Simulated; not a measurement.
# SiCl4: one molecule under many settings, part 2 of 2

Gaussian basis; the settings change from run to run. Earlier steps stand in the parts before.

**11. B3LYP/def2-SVPD**

Set apart from the defaults: D3(BJ) dispersion, the search for lower states set to full.

in.yaml reads:

```yaml
crystal:
  periodic: [false, false, false]
  atoms:
    - {symbol: Si, position_ang: [0.000691, -0.000447, -0.000119]}
    - {symbol: Cl, position_ang: [0.009906, -0.017511, 2.051691]}
    - {symbol: Cl, position_ang: [1.931630, 0.010971, -0.694257]}
    - {symbol: Cl, position_ang: [-0.974655, 1.678331, -0.663807]}
    - {symbol: Cl, position_ang: [-0.967572, -1.671353, -0.693498]}
basis:
  gaussian: {orbitals: def2-SVPD}
hamiltonian: {xc: {name: B3LYP}, dispersion: d3bj}
scf: {lower_state_search: full}
```

Launch:

```sh
$ dft run in.yaml --threads 2 --pin off --events-out ev --progress --plain --max-ram 4352MiB
```

Standard output:

```text
Functional definition: B3LYP
  name "B3LYP"
  cite "Stephens, Devlin, Chabalowski & Frisch, J. Phys. Chem. 98, 11623 (1994) doi:10.1021/j100096a001"
  cite "Becke, Phys. Rev. A 38, 3098 (1988) doi:10.1103/PhysRevA.38.3098"
  cite "Lee, Yang & Parr, Phys. Rev. B 37, 785 (1988) doi:10.1103/PhysRevB.37.785"
  cite "Vosko, Wilk & Nusair, Can. J. Phys. 58, 1200 (1980) doi:10.1139/p80-159"
  parameter a0 = 0.2
  parameter ax = 0.72
  parameter ac = 0.81
  exchange = (1 - a0 - ax)*slater_x + ax*b88_x + a0*exact_x
  correlation = (1 - ac)*vwn_rpa_c + ac*lyp_c
1210 factors; integrals over basis functions are off by at most 6.5e-4 eV
mean field evaluation 1: about -57956.9566 eV, gradient 2.1e1 eV
mean field evaluation 2: about -57956.9621 eV, gradient 2.1e1 eV
mean field evaluation 4: about -57958.0346 eV, gradient 4.3e0 eV
mean field evaluation 8: about -57958.0861 eV, gradient 4.2e-3 eV
mean field -57958.08607852 eV, -2129.9203779840 hartree, gradient 4.1e-5 eV, S^2 0.000000; 0 other end points of the search recorded, 0 dependent functions left out
reference -57958.08633662 eV, -2129.9203874687 hartree; 41, 41 occupied and 91, 91 virtual orbitals, 1210 factors
Total energy: -57958.54751315 eV, -2129.9373353937 hartree
```

Wall time 3.2 s (2 threads of Arm Neoverse V1, shared host).

**12. PBE0/pcseg-2**

This run has multiplicity 3, atoms shaken by 0.15 Å, the search for lower states set to off.

in.yaml reads:

```yaml
crystal:
  periodic: [false, false, false]
  atoms:
    - {symbol: Si, position_ang: [0.261687, 0.117228, 0.166801]}
    - {symbol: Cl, position_ang: [0.023305, 0.193854, 2.067589]}
    - {symbol: Cl, position_ang: [1.905738, -0.319857, -0.592237]}
    - {symbol: Cl, position_ang: [-1.077225, 1.645751, -0.586716]}
    - {symbol: Cl, position_ang: [-0.815771, -1.708061, -0.515055]}
basis:
  gaussian: {orbitals: pcseg-2}
magnetization: {spin_polarized: true, initial_magnetization: 2}
hamiltonian: {xc: {name: PBE0}}
scf: {lower_state_search: off}
```

Launched as before.

Standard output:

```text
Functional definition: PBE0
  name "PBE0"
  cite "Adamo & Barone, J. Chem. Phys. 110, 6158 (1999) doi:10.1063/1.478522"
  cite "Perdew, Burke & Ernzerhof, Phys. Rev. Lett. 77, 3865 (1996) doi:10.1103/PhysRevLett.77.3865"
  parent pbe
  parameter a = 0.25
  parameter kappa = 0.804
  parameter beta = 0.06672455060314922
  exchange = (1 - a)*pbe_x(kappa = kappa, mu = beta*pi^2/3) + a*exact_x
  correlation = pbe_c(beta = beta)
these checks for a lower state are left out or cut short: stability, starts, cluster_reference, orbital_swaps, neighbouring_geometries, increment
1387 factors; their error is unknown
mean field evaluation 1: about -57948.3084 eV, gradient 1.4e1 eV
mean field evaluation 2: about -57944.5806 eV, gradient 2.7e1 eV
mean field evaluation 4: about -57949.4209 eV, gradient 3.1e0 eV
mean field evaluation 8: about -57949.5314 eV, gradient 6.7e-1 eV
mean field evaluation 16: about -57949.8616 eV, gradient 4.9e-2 eV
mean field evaluation 32: about -57949.8626 eV, gradient 2.1e-4 eV
mean field -57949.86257839 eV, -2129.6181699284 hartree, gradient 8.2e-6 eV, S^2 2.007030; 0 other end points of the search recorded, 0 dependent functions left out
reference -57949.86260525 eV, -2129.6181709153 hartree; 42, 40 occupied and 128, 130 virtual orbitals, 1387 factors
Total energy: -57949.86260525 eV, -2129.6181709153 hartree
Checks for a lower state left out: stability, starts, cluster_reference, orbital_swaps, neighbouring_geometries, increment
```

Wall time 11 s (2 threads of Arm Neoverse V1, shared host); peak memory 0.59 GiB.

⟨S²⟩ 2.007.

**13. PBE/6-31G***

Options: atoms shaken by 0.08 Å, D3(BJ) dispersion.

in.yaml reads:

```yaml
crystal:
  periodic: [false, false, false]
  atoms:
    - {symbol: Si, position_ang: [-0.000119, -0.044316, 0.072468]}
    - {symbol: Cl, position_ang: [0.099962, -0.045931, 2.023031]}
    - {symbol: Cl, position_ang: [1.983420, -0.054935, -0.810986]}
    - {symbol: Cl, position_ang: [-0.986658, 1.735399, -0.560204]}
    - {symbol: Cl, position_ang: [-0.972225, -1.564660, -0.742383]}
basis:
  gaussian: {orbitals: "6-31G*"}
hamiltonian: {xc: {name: PBE}, dispersion: d3bj}
scf: {omitted_lower_state_checks: [starts]}
output: {forces: true}
```

Same command.

Standard output:

```text
Functional definition: PBE
  name "PBE"
  cite "Perdew, Burke & Ernzerhof, Phys. Rev. Lett. 77, 3865 (1996) doi:10.1103/PhysRevLett.77.3865"
  parent pbe
  parameter kappa = 0.804
  parameter beta = 0.06672455060314922
  exchange = pbe_x(kappa = kappa, mu = beta*pi^2/3)
  correlation = pbe_c(beta = beta)
these checks for a lower state are left out or cut short: starts
1106 factors; their error is unknown
mean field evaluation 1: about -57945.5736 eV, gradient 1.8e1 eV
mean field evaluation 2: about -57944.9312 eV, gradient 2.4e1 eV
mean field evaluation 4: about -57946.4944 eV, gradient 5.7e-1 eV
mean field evaluation 8: about -57946.4379 eV, gradient 1.2e-1 eV
mean field evaluation 16: about -57946.4379 eV, gradient 1.2e-5 eV
mean field -57946.43792898 eV, -2129.4923163837 hartree, gradient 1.2e-5 eV, S^2 0.000000; 0 other end points of the search recorded, 0 dependent functions left out
the calculation of the forces begins
reference -57946.43795986 eV, -2129.4923175186 hartree; 41, 41 occupied and 54, 54 virtual orbitals, 1106 factors
Total energy: -57946.66860723 eV, -2129.5007936529 hartree
Atom 0 at    -0.000119    -0.044316     0.072468 Å, force     1.406733     2.133810    -2.746511 eV/Å
Atom 1 at     0.099962    -0.045931     2.023031 Å, force     0.124462    -0.154073     1.960760 eV/Å
Atom 2 at     1.983420    -0.054935    -0.810986 Å, force    -1.369059     0.072452     0.764878 eV/Å
Atom 3 at    -0.986658     1.735399    -0.560204 Å, force     0.568102    -0.857129     0.361982 eV/Å
Atom 4 at    -0.972225    -1.564660    -0.742383 Å, force    -0.730238    -1.195061    -0.341110 eV/Å
Dipole moment:    -0.113159    -0.161520     0.210804 e Å
Checks for a lower state left out: starts
```

It took 1.6 s on 2 threads of Arm Neoverse V1, shared host.

Largest force 3.752 eV/Å, dipole 1.39 D.

**14. All runs side by side**

```
              level  charge  multiplicity               geometry  functions  energy (eV)   time
    wPBEh/def2-SVPD       0             1   shaken, point charge        132   -57937.713  3.5 s
     RPA/cc-pVTZ-DK       0             1                relaxed        170   -58082.022  3.5 s
CAM-B3LYP/6-31++G**       0             1  relaxed, point charge        115   -58123.889  3.6 s
       wB97X/STO-3G       0             1                relaxed         45   -57337.231  1.6 s
r2SCAN0/aug-cc-pVDZ       0             1                relaxed        135   -57970.220  8.5 s
  PBE0-DH/def2-SVPD       0             1                 shaken        132   -57931.857   11 s
  BHLYP/aug-cc-pVDZ       0             1                relaxed        135   -57974.875    6 s
   r2SCAN/def2-TZVP       0             1                relaxed        185   -57972.021    6 s
      RPA/6-31++G**       0             1                relaxed        115   -57902.995  4.2 s
    B3LYP/def2-SVPD       0             1                relaxed        132   -57958.548  3.2 s
       PBE0/pcseg-2       0             3                 shaken        170   -57949.863   11 s
         PBE/6-31G*       0             1                 shaken         95   -57946.669  1.6 s
```

**15. Outcome**

The summary covers parts 1 to 2.

| quantity | value |
| --- | --- |
| runs | 12 |
| quickest | wB97X/STO-3G, 1.6 s |
| slowest | PBE0-DH/def2-SVPD, 11 s |
| spread of total energies, same state and geometry | 744.8 eV |
| dipole, same state and geometry | 0.00 to 0.01 D |

In words: Run time spans a factor of 7, from wB97X/STO-3G to PBE0-DH/def2-SVPD. The jobs differ in tasks and options as well as level. Total energies at one charge and spin differ by 745 eV between levels, so only differences within one level mean anything. Some of these runs are scalar-relativistic and others not, which shifts the totals of all-electron atoms past neon by eV; core potentials, where a basis has them, take the core out of the total altogether. At the PBE-D4/def2-SVP geometry and in the same state, runs without warnings or point charges leave forces up to 0.61 eV/Å (wB97X/STO-3G), against 10.7 eV/Å where the atoms were moved.
